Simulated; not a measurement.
**InSb: a line through an energy map**

One line of a two-coordinate grid on InSb (Fm-3m, No. 225; 2 atoms in the cell): amplitude of mode 4 (113 cm⁻¹) is varied, at normal strain along x = −4.67 %.

Method: DFT LDA, scalar-relativistic, plane waves, PAW.

12 further runs of the same task are left out: 1 that didn't finish, 11 set aside as unsound or not needed.

**1. The system as given**

Symmetry: Fm-3m, No. 225, cubic system. Conventional cell: a = 5.981 Å, b = 5.981 Å, c = 5.981 Å, α = 90.00°, β = 90.00°, γ = 90.00°. Around In (site symmetry m-3m) lie 6 Sb at 2.99 Å. Sb (site symmetry m-3m) has 6 In at 2.99 Å as nearest neighbours.

As a file:

```xyz
2
Lattice="0.0000 2.9903 2.9903 2.9903 0.0000 2.9903 2.9903 2.9903 0.0000" Properties=species:S:1:pos:R:3 pbc="T T T"
In    0.0000    0.0000    0.0000
Sb    2.9903    2.9903    2.9903
```

It goes back to an entry of the Materials Project, which need not be the stable form.

It is the result of an earlier relaxation at this level (volume 26.74 Å³/atom; gap on the mesh: none (metal)).

**2. Plan of the line**

The energy is mapped over a normal mode and a strain (zone-centre modes of the cell shown) (x along [1 0 0], y along [0 1 0], z along [0 0 1] of the conventional cell).

The axes are (1) amplitude of mode 4 (113 cm⁻¹), largest displacement in the unstrained cell: 11 values from −0.170 Å; (2) normal strain along x: 7 values from −7.00 %.

Nothing else is relaxed (the pattern is fixed in fractional coordinates). Energies count from the relaxed high-symmetry cell. Points are written as (first, second).

The modes come from a phonon run on the reference cell, made beforehand.

Displacement patterns for an amplitude of 1 (Å):

```
atom      x1     y1     z1
 In1   1.000  0.000  0.000
 Sb2  -0.943  0.000  0.000
```

**3. The run at (−0.170 Å, −4.67 %)**

Contents of input.yaml:

```yaml
crystal:
  lattice:
    - [0.0, 2.9902672302, 2.9902672302]
    - [2.8506217505, 0.0, 2.9902672302]
    - [2.8506217505, 2.9902672302, 0.0]
  atoms:
    - { symbol: In, position: [0.0284255531, -0.0284255531, -0.0284255531] }
    - { symbol: Sb, position: [0.4731950956, 0.5268049044, 0.5268049044] }
basis:
  ecutwfc: 420
kpoints:
  mp_grid: { grid: [14, 14, 14] }
hamiltonian:
  xc: lda
  pseudopotentials: { kind: paw, paw: { folder: soft_1 } }
scf:
  occupations: { method: gaussian, width: 0.15 }
output:
  forces: true
  stress: true
  eigenvalues: true
```

Command:

```console
$ dft run input.yaml --threads 1 --pin off --max-ram 2048MiB --backend cpu --events-out ev --progress --plain --runs-dir out
```

The log of the run, shortened:

```text
Warning: <dir> the record states the generating functional pbe (its physics header spells it `PBE`), which answers neither for hamiltonian.xc's functional nor for the lda family's — results may be inconsistent (PPs are generated against a specific XC)
[...]
Warning: RAYON_NUM_THREADS=1 ignored (pool sized by the plan → 1); use --threads N
[...]
Pseudopotentials: kind: paw
Pseudopotential: In, paw, valence charge 13, recommended cutoff 420 eV (normal), <dir>
Pseudopotential: Sb, paw, valence charge 15, recommended cutoff 420 eV (normal), <dir>
Functional definition: SPW92
[...]
Crystal: 2 atoms, lattice volume = 50.979 Å³
Basis set: ecut = 420 eV, 965 PW (Γ)
Bands: 18, of which v1, the nominal top of the filled ones, is band 14 counted from 1 (13 counted from 0)
Symmetry: 8 space group operations
Space group: I4mm (ITA 107), of the structure as read, at distance tolerance 3.7e-5 Å
k-points: 244 of 2744 (time reversal used)
[...]
SCF iter   1: F=—  HF=-11792.758363 eV  |F-HF|=—  |Δ(HF+E_count)|=         —  Δρ=1.90e-2  dr2=1.51e-1  ethr=3.10e-3  ⟨swp⟩=5.9  Hψ=23003  notcnv=0
[...]
SCF iter   7: F=-11792.709845 eV  HF=-11792.709845 eV  |F-HF|=6.67e-8  |Δ(HF+E_count)|=   3.61e-7  Δρ=1.38e-5  dr2=8.76e-8  ethr=3.57e-10  ⟨swp⟩=4.7  Hψ=22474  notcnv=0
[...]
SCF converged after 7 iterations
Free energy (F): -11792.709845 eV
[...]
E sigma→0 (E₀):  -11792.702416 eV
Entropy (-TS):   -0.014858 eV (-7.429 meV/atom)
Fermi energy:    11.051939 eV
[...]
--- Forces (eV/Å), atoms counted from 1 ---
  atom   1  In     2.53539050     0.00000000    -0.00000000
  atom   2  Sb    -2.53534083     0.00000000     0.00000000
[...]
--- Stress (GPa, compression-positive) ---
       20.548544       0.000000      -0.000000
        0.000000       0.365976      -0.000000
       -0.000000      -0.000000       0.365976
  P = ⅓ Tr σ = 7.0935 GPa (70.935 kbar)
--- Band table (eV; the first three rows and the last of 244) ---
  k-point 0: bands = ["-17.6533", "-17.5997", "-17.5997", "-17.5842", "-17.5664", "-3.6776", "-3.5635", "-3.5635", "-3.5210", "-3.4849", "-0.8699", "10.5374", "11.2617", "11.2617", "11.3573", "16.1650", "16.1650", "17.6481"]
[...]
```

Run time: 8.7 s. Hardware: 1 thread of Intel Xeon 6975P-C (Granite Rapids), shared host; peak memory 0.55 GiB.

On the map this point reads 409 meV.

**4. Point (−0.136 Å, −4.67 %)**

input.yaml, as its differences from that of step 3:

```diff
@@ -6,4 +6,4 @@
   atoms:
-    - { symbol: In, position: [0.0284255531, -0.0284255531, -0.0284255531] }
-    - { symbol: Sb, position: [0.4731950956, 0.5268049044, 0.5268049044] }
+    - { symbol: In, position: [0.0227404425, -0.0227404425, -0.0227404425] }
+    - { symbol: Sb, position: [0.4785560765, 0.5214439235, 0.5214439235] }
 basis:
```

Command:

```console
$ dft run input.yaml --threads 1 --pin off --max-ram 2048MiB --backend cpu --events-out ev --progress --plain --runs-dir out
```

The log of the run, shortened:

```text
Warning: <dir> the record states the generating functional pbe (its physics header spells it `PBE`), which answers neither for hamiltonian.xc's functional nor for the lda family's — results may be inconsistent (PPs are generated against a specific XC)
[...]
Warning: RAYON_NUM_THREADS=1 ignored (pool sized by the plan → 1); use --threads N
[...]
[... 4 set-up lines as earlier in the session ...]
[...]
Crystal: 2 atoms, lattice volume = 50.979 Å³
Basis set: ecut = 420 eV, 965 PW (Γ)
Bands: 18, of which v1, the nominal top of the filled ones, is band 14 counted from 1 (13 counted from 0)
[... 2 set-up lines as earlier in the session ...]
k-points: 244 of 2744 (time reversal used)
[...]
SCF iter   1: F=—  HF=-11792.891428 eV  |F-HF|=—  |Δ(HF+E_count)|=         —  Δρ=1.83e-2  dr2=1.38e-1  ethr=3.10e-3  ⟨swp⟩=5.9  Hψ=22859  notcnv=0
[...]
SCF iter   7: F=-11792.847495 eV  HF=-11792.847495 eV  |F-HF|=4.54e-8  |Δ(HF+E_count)|=   2.77e-7  Δρ=1.16e-5  dr2=5.66e-8  ethr=3.57e-10  ⟨swp⟩=4.2  Hψ=20696  notcnv=0
[...]
SCF converged after 7 iterations
Free energy (F): -11792.847495 eV
[...]
E sigma→0 (E₀):  -11792.839951 eV
Entropy (-TS):   -0.015090 eV (-7.545 meV/atom)
Fermi energy:    11.058767 eV
[...]
--- Forces (eV/Å), atoms counted from 1 ---
  atom   1  In     1.85885834     0.00000000    -0.00000000
  atom   2  Sb    -1.85881340     0.00000000     0.00000000
[...]
--- Stress (GPa, compression-positive) ---
       15.875497       0.000000      -0.000000
        0.000000       0.678710      -0.000000
       -0.000000      -0.000000       0.678710
  P = ⅓ Tr σ = 5.7443 GPa (57.443 kbar)
--- Band table (eV; the first three rows and the last of 244) ---
  k-point 0: bands = ["-17.6367", "-17.5925", "-17.5925", "-17.5847", "-17.5664", "-3.6026", "-3.5149", "-3.5149", "-3.4918", "-3.4540", "-0.8492", "10.5564", "11.2204", "11.2204", "11.3526", "16.3634", "16.3634", "17.6597"]
[...]
```

It took 8.6 s on 1 thread of Intel Xeon 6975P-C (Granite Rapids), shared host; peak memory 0.55 GiB.

Energy on the map's scale: 271 meV.

**5. Point (−0.102 Å, −4.67 %)**

input.yaml, as its differences from that of step 4:

```diff
@@ -6,4 +6,4 @@
   atoms:
-    - { symbol: In, position: [0.0227404425, -0.0227404425, -0.0227404425] }
-    - { symbol: Sb, position: [0.4785560765, 0.5214439235, 0.5214439235] }
+    - { symbol: In, position: [0.0170553319, -0.0170553319, -0.0170553319] }
+    - { symbol: Sb, position: [0.4839170574, 0.5160829426, 0.5160829426] }
 basis:
```

Command:

```console
$ dft run input.yaml --threads 1 --pin off --max-ram 2048MiB --backend cpu --events-out ev --progress --plain --runs-dir out
```

The log of the run, shortened:

```text
Warning: <dir> the record states the generating functional pbe (its physics header spells it `PBE`), which answers neither for hamiltonian.xc's functional nor for the lda family's — results may be inconsistent (PPs are generated against a specific XC)
[...]
Warning: RAYON_NUM_THREADS=1 ignored (pool sized by the plan → 1); use --threads N
[...]
[... 4 set-up lines as earlier in the session ...]
[...]
Crystal: 2 atoms, lattice volume = 50.979 Å³
Basis set: ecut = 420 eV, 965 PW (Γ)
Bands: 18, of which v1, the nominal top of the filled ones, is band 14 counted from 1 (13 counted from 0)
[... 2 set-up lines as earlier in the session ...]
k-points: 244 of 2744 (time reversal used)
[...]
SCF iter   1: F=—  HF=-11792.987191 eV  |F-HF|=—  |Δ(HF+E_count)|=         —  Δρ=1.79e-2  dr2=1.29e-1  ethr=3.10e-3  ⟨swp⟩=5.9  Hψ=22813  notcnv=0
[...]
SCF iter   7: F=-11792.946431 eV  HF=-11792.946431 eV  |F-HF|=3.54e-8  |Δ(HF+E_count)|=   3.70e-7  Δρ=1.03e-5  dr2=4.97e-8  ethr=3.57e-10  ⟨swp⟩=4.0  Hψ=20643  notcnv=0
[...]
SCF converged after 7 iterations
Free energy (F): -11792.946431 eV
[...]
E sigma→0 (E₀):  -11792.938908 eV
Entropy (-TS):   -0.015046 eV (-7.523 meV/atom)
Fermi energy:    11.062850 eV
[...]
--- Forces (eV/Å), atoms counted from 1 ---
  atom   1  In     1.29963750     0.00000000    -0.00000000
  atom   2  Sb    -1.29959938     0.00000000     0.00000000
[...]
--- Stress (GPa, compression-positive) ---
       12.351286       0.000000      -0.000000
        0.000000       0.932890      -0.000000
       -0.000000      -0.000000       0.932890
  P = ⅓ Tr σ = 4.7390 GPa (47.390 kbar)
--- Band table (eV; the first three rows and the last of 244) ---
  k-point 0: bands = ["-17.6265", "-17.5890", "-17.5890", "-17.5866", "-17.5679", "-3.5470", "-3.4783", "-3.4783", "-3.4696", "-3.4305", "-0.8320", "10.5730", "11.1876", "11.1876", "11.3480", "16.5564", "16.5564", "17.6692"]
[...]
```

It took 8.5 s on 1 thread of Intel Xeon 6975P-C (Granite Rapids), shared host; peak memory 0.53 GiB.

Energy on the map's scale: 172 meV.

**6. Grid point (−0.034 Å, −4.67 %)**

input.yaml, as its differences from that of step 5:

```diff
@@ -6,4 +6,4 @@
   atoms:
-    - { symbol: In, position: [0.0170553319, -0.0170553319, -0.0170553319] }
-    - { symbol: Sb, position: [0.4839170574, 0.5160829426, 0.5160829426] }
+    - { symbol: In, position: [0.0056851106, -0.0056851106, -0.0056851106] }
+    - { symbol: Sb, position: [0.4946390191, 0.5053609809, 0.5053609809] }
 basis:
```

Command:

```console
$ dft run input.yaml --threads 1 --pin off --max-ram 2048MiB --backend cpu --events-out ev --progress --plain --runs-dir out
```

The log of the run, shortened:

```text
Warning: <dir> the record states the generating functional pbe (its physics header spells it `PBE`), which answers neither for hamiltonian.xc's functional nor for the lda family's — results may be inconsistent (PPs are generated against a specific XC)
[...]
Warning: RAYON_NUM_THREADS=1 ignored (pool sized by the plan → 1); use --threads N
[...]
[... 4 set-up lines as earlier in the session ...]
[...]
Crystal: 2 atoms, lattice volume = 50.979 Å³
Basis set: ecut = 420 eV, 965 PW (Γ)
Bands: 18, of which v1, the nominal top of the filled ones, is band 14 counted from 1 (13 counted from 0)
[... 2 set-up lines as earlier in the session ...]
k-points: 244 of 2744 (time reversal used)
[...]
SCF iter   1: F=—  HF=-11793.088811 eV  |F-HF|=—  |Δ(HF+E_count)|=         —  Δρ=1.73e-2  dr2=1.20e-1  ethr=3.10e-3  ⟨swp⟩=5.8  Hψ=22810  notcnv=0
[...]
SCF iter   7: F=-11793.051180 eV  HF=-11793.051180 eV  |F-HF|=1.27e-8  |Δ(HF+E_count)|=   5.02e-7  Δρ=7.37e-6  dr2=2.89e-8  ethr=3.57e-10  ⟨swp⟩=4.0  Hψ=20282  notcnv=0
[...]
SCF converged after 7 iterations
Free energy (F): -11793.051180 eV
[...]
E sigma→0 (E₀):  -11793.043845 eV
Entropy (-TS):   -0.014669 eV (-7.335 meV/atom)
Fermi energy:    11.066131 eV
[...]
--- Forces (eV/Å), atoms counted from 1 ---
  atom   1  In     0.39869623     0.00000000    -0.00000000
  atom   2  Sb    -0.39867277     0.00000000     0.00000000
[...]
--- Stress (GPa, compression-positive) ---
        8.440263       0.000000      -0.000000
        0.000000       1.237197      -0.000000
       -0.000000      -0.000000       1.237197
  P = ⅓ Tr σ = 3.6382 GPa (36.382 kbar)
--- Band table (eV; the first three rows and the last of 244) ---
  k-point 0: bands = ["-17.6170", "-17.5896", "-17.5866", "-17.5866", "-17.5705", "-3.4863", "-3.4448", "-3.4378", "-3.4378", "-3.4040", "-0.8108", "10.5941", "11.1497", "11.1497", "11.3417", "16.8955", "16.8955", "17.4650"]
[...]
```

Run time: 8.6 s. Hardware: 1 thread of Intel Xeon 6975P-C (Granite Rapids), shared host; peak memory 0.55 GiB.

Energy on the map's scale: 68 meV.

**7. Variant: occupations.method cold, occupations.width 0.2, chi_scale 0.3**

input.yaml, as its differences from that of step 6:

```diff
@@ -16,6 +16,7 @@
 scf:
-  occupations: { method: gaussian, width: 0.15 }
+  occupations: { method: cold, width: 0.2 }
+  initial_density: { chi_scale: 0.3 }
 output:
   forces: true
+  eigenvalues: true
   stress: true
-  eigenvalues: true
```

Command:

```console
$ dft run input.yaml --threads 1 --pin off --max-ram 2048MiB --backend cpu --events-out ev --progress --plain --runs-dir out
```

The log of the run, shortened:

```text
Warning: <dir> the record states the generating functional pbe (its physics header spells it `PBE`), which answers neither for hamiltonian.xc's functional nor for the lda family's — results may be inconsistent (PPs are generated against a specific XC)
[...]
Warning: RAYON_NUM_THREADS=1 ignored (pool sized by the plan → 1); use --threads N
[...]
[... 4 set-up lines as earlier in the session ...]
[...]
Crystal: 2 atoms, lattice volume = 50.979 Å³
Basis set: ecut = 420 eV, 965 PW (Γ)
Bands: 18, of which v1, the nominal top of the filled ones, is band 14 counted from 1 (13 counted from 0)
[... 2 set-up lines as earlier in the session ...]
k-points: 244 of 2744 (time reversal used)
[...]
SCF converged after 8 iterations
Stability not checked: this state was not tested for a lower state beside it, because cold or Methfessel-Paxton smearing, or corrected tetrahedra, fill the levels in a way that the test cannot read (fill_not_monotonic; see scf.lower_state_search)
Free energy (F): -11793.045438 eV
[...]
E sigma→0 (E₀):  -11793.044443 eV
Entropy (-TS):   -0.002985 eV (-1.492 meV/atom)
Fermi energy:    11.070500 eV
[...]
--- Forces (eV/Å), atoms counted from 1 ---
  atom   1  In     0.39810819     0.00000000    -0.00000000
  atom   2  Sb    -0.39809081     0.00000000     0.00000000
[...]
--- Stress (GPa, compression-positive) ---
        8.383150       0.000000      -0.000000
        0.000000       1.222030      -0.000000
       -0.000000      -0.000000       1.222030
  P = ⅓ Tr σ = 3.6091 GPa (36.091 kbar)
--- Band table (eV; the first three rows and the last of 244) ---
  k-point 0: bands = ["-17.6175", "-17.5899", "-17.5870", "-17.5870", "-17.5708", "-3.4867", "-3.4450", "-3.4381", "-3.4381", "-3.4043", "-0.8109", "10.5939", "11.1496", "11.1496", "11.3415", "16.8954", "16.8954", "17.4649"]
[...]
```

Run time: 9.1 s. Hardware: 1 thread of Intel Xeon 6975P-C (Granite Rapids), shared host; peak memory 0.48 GiB.

```
    run     ending        energy change  pressure (GPa)  gap (eV)  force (eV/Å)  cycles   time
 step 6  converged                    0             3.6      0.00          0.40       7  8.6 s
variant  converged  -0.3 meV/atom (σ→0)             3.6      0.00          0.40       8  9.1 s
```

Changing the smearing and start hardly moves the energy: -0.3 meV/atom. Cost: 8 SCF cycles against 7.

**8. Point (0.000 Å, −4.67 %)**

input.yaml, as its differences from that of step 6:

```diff
@@ -6,4 +6,4 @@
   atoms:
-    - { symbol: In, position: [0.0056851106, -0.0056851106, -0.0056851106] }
-    - { symbol: Sb, position: [0.4946390191, 0.5053609809, 0.5053609809] }
+    - { symbol: In, position: [0.0, 0.0, 0.0] }
+    - { symbol: Sb, position: [0.5, 0.5, 0.5] }
 basis:
```

Command:

```console
$ dft run input.yaml --threads 1 --pin off --max-ram 2048MiB --backend cpu --events-out ev --progress --plain --runs-dir out
```

The log of the run, shortened:

```text
Warning: <dir> the record states the generating functional pbe (its physics header spells it `PBE`), which answers neither for hamiltonian.xc's functional nor for the lda family's — results may be inconsistent (PPs are generated against a specific XC)
[...]
Warning: RAYON_NUM_THREADS=1 ignored (pool sized by the plan → 1); use --threads N
[...]
[... 4 set-up lines as earlier in the session ...]
[...]
Crystal: 2 atoms, lattice volume = 50.979 Å³
Basis set: ecut = 420 eV, 965 PW (Γ)
Bands: 18, of which v1, the nominal top of the filled ones, is band 14 counted from 1 (13 counted from 0)
Symmetry: 16 space group operations
Space group: I4/mmm (ITA 139), of the structure as read, at distance tolerance 3.7e-5 Å
k-points: 244 of 2744
[...]
SCF iter   1: F=—  HF=-11793.100934 eV  |F-HF|=—  |Δ(HF+E_count)|=         —  Δρ=1.73e-2  dr2=1.19e-1  ethr=3.10e-3  ⟨swp⟩=5.8  Hψ=22761  notcnv=0
[...]
SCF iter   7: F=-11793.063667 eV  HF=-11793.063667 eV  |F-HF|=8.25e-9  |Δ(HF+E_count)|=   5.19e-7  Δρ=6.52e-6  dr2=2.62e-8  ethr=3.57e-10  ⟨swp⟩=3.6  Hψ=19558  notcnv=0
[...]
SCF converged after 7 iterations
Free energy (F): -11793.063667 eV
[...]
E sigma→0 (E₀):  -11793.056368 eV
Entropy (-TS):   -0.014599 eV (-7.300 meV/atom)
Fermi energy:    11.066454 eV
[...]
--- Forces (eV/Å), atoms counted from 1 ---
  atom   1  In     0.00000000    -0.00000000    -0.00000000
  atom   2  Sb     0.00000000     0.00000000     0.00000000
[...]
--- Stress (GPa, compression-positive) ---
        7.960067       0.000000      -0.000000
        0.000000       1.276470      -0.000000
       -0.000000      -0.000000       1.276470
  P = ⅓ Tr σ = 3.5043 GPa (35.043 kbar)
--- Band table (eV; the first three rows and the last of 244) ---
  k-point 0: bands = ["-17.6159", "-17.5900", "-17.5863", "-17.5863", "-17.5708", "-3.4790", "-3.4417", "-3.4329", "-3.4329", "-3.4008", "-0.8081", "10.5969", "11.1449", "11.1449", "11.3408", "16.9702", "16.9702", "17.3950"]
[...]
```

It took 5 s on 1 thread of Intel Xeon 6975P-C (Granite Rapids), shared host; peak memory 0.51 GiB.

Energy on the map's scale: 55 meV.

**9. Results**

```
amplitude of mode 4 (113 cm⁻¹), largest displacement in the unstrained cell (Å)  step  energy (meV)  slope (meV per Å)  pressure (GPa)  largest force on an atom (eV/Å)
                                                                         −0.170     3           409              −4696            7.09                             2.54
                                                                         −0.136     4           271              −3443            5.74                             1.86
                                                                         −0.102     5           172              −2407            4.74                             1.30
                                                                         −0.068     –           106              −1524            4.04                             0.82
                                                                         −0.034     6            68               −738            3.64                             0.40
                                                                          0.000     8            55                  0            3.50                             0.00
                                                                          0.034     –            68                738            3.64                             0.40
                                                                          0.068     –           106               1524            4.04                             0.82
                                                                          0.102     –           172               2407            4.74                             1.30
                                                                          0.136     –           271               3443            5.74                             1.86
                                                                          0.170     –           409               4696            7.09                             2.54
```

Energies count from the relaxed high-symmetry cell. Rows without a step come from runs not printed here or follow by symmetry. Slopes come from the forces (and the stress, where the cell changes), not from differences of energies.

```
                                                                                            run        outcome
step 7, run with occupations.method cold, occupations.width 0.2, chi_scale 0.3 (against step 6)  -0.3 meV/atom
```

What this shows: Along the line the energy is lowest at 0.000 Å, 55 meV from the zero. A fit to energies and slopes at the lowest point and its two neighbours puts the minimum at 0.0000 Å, with a curvature of about 21000 meV per Å². The highest point computed, at −0.170 Å, lies 354 meV above the lowest. This is one cut through a surface in two coordinates; the map's lowest point lies off it. Spin-orbit coupling is left out for Sb.
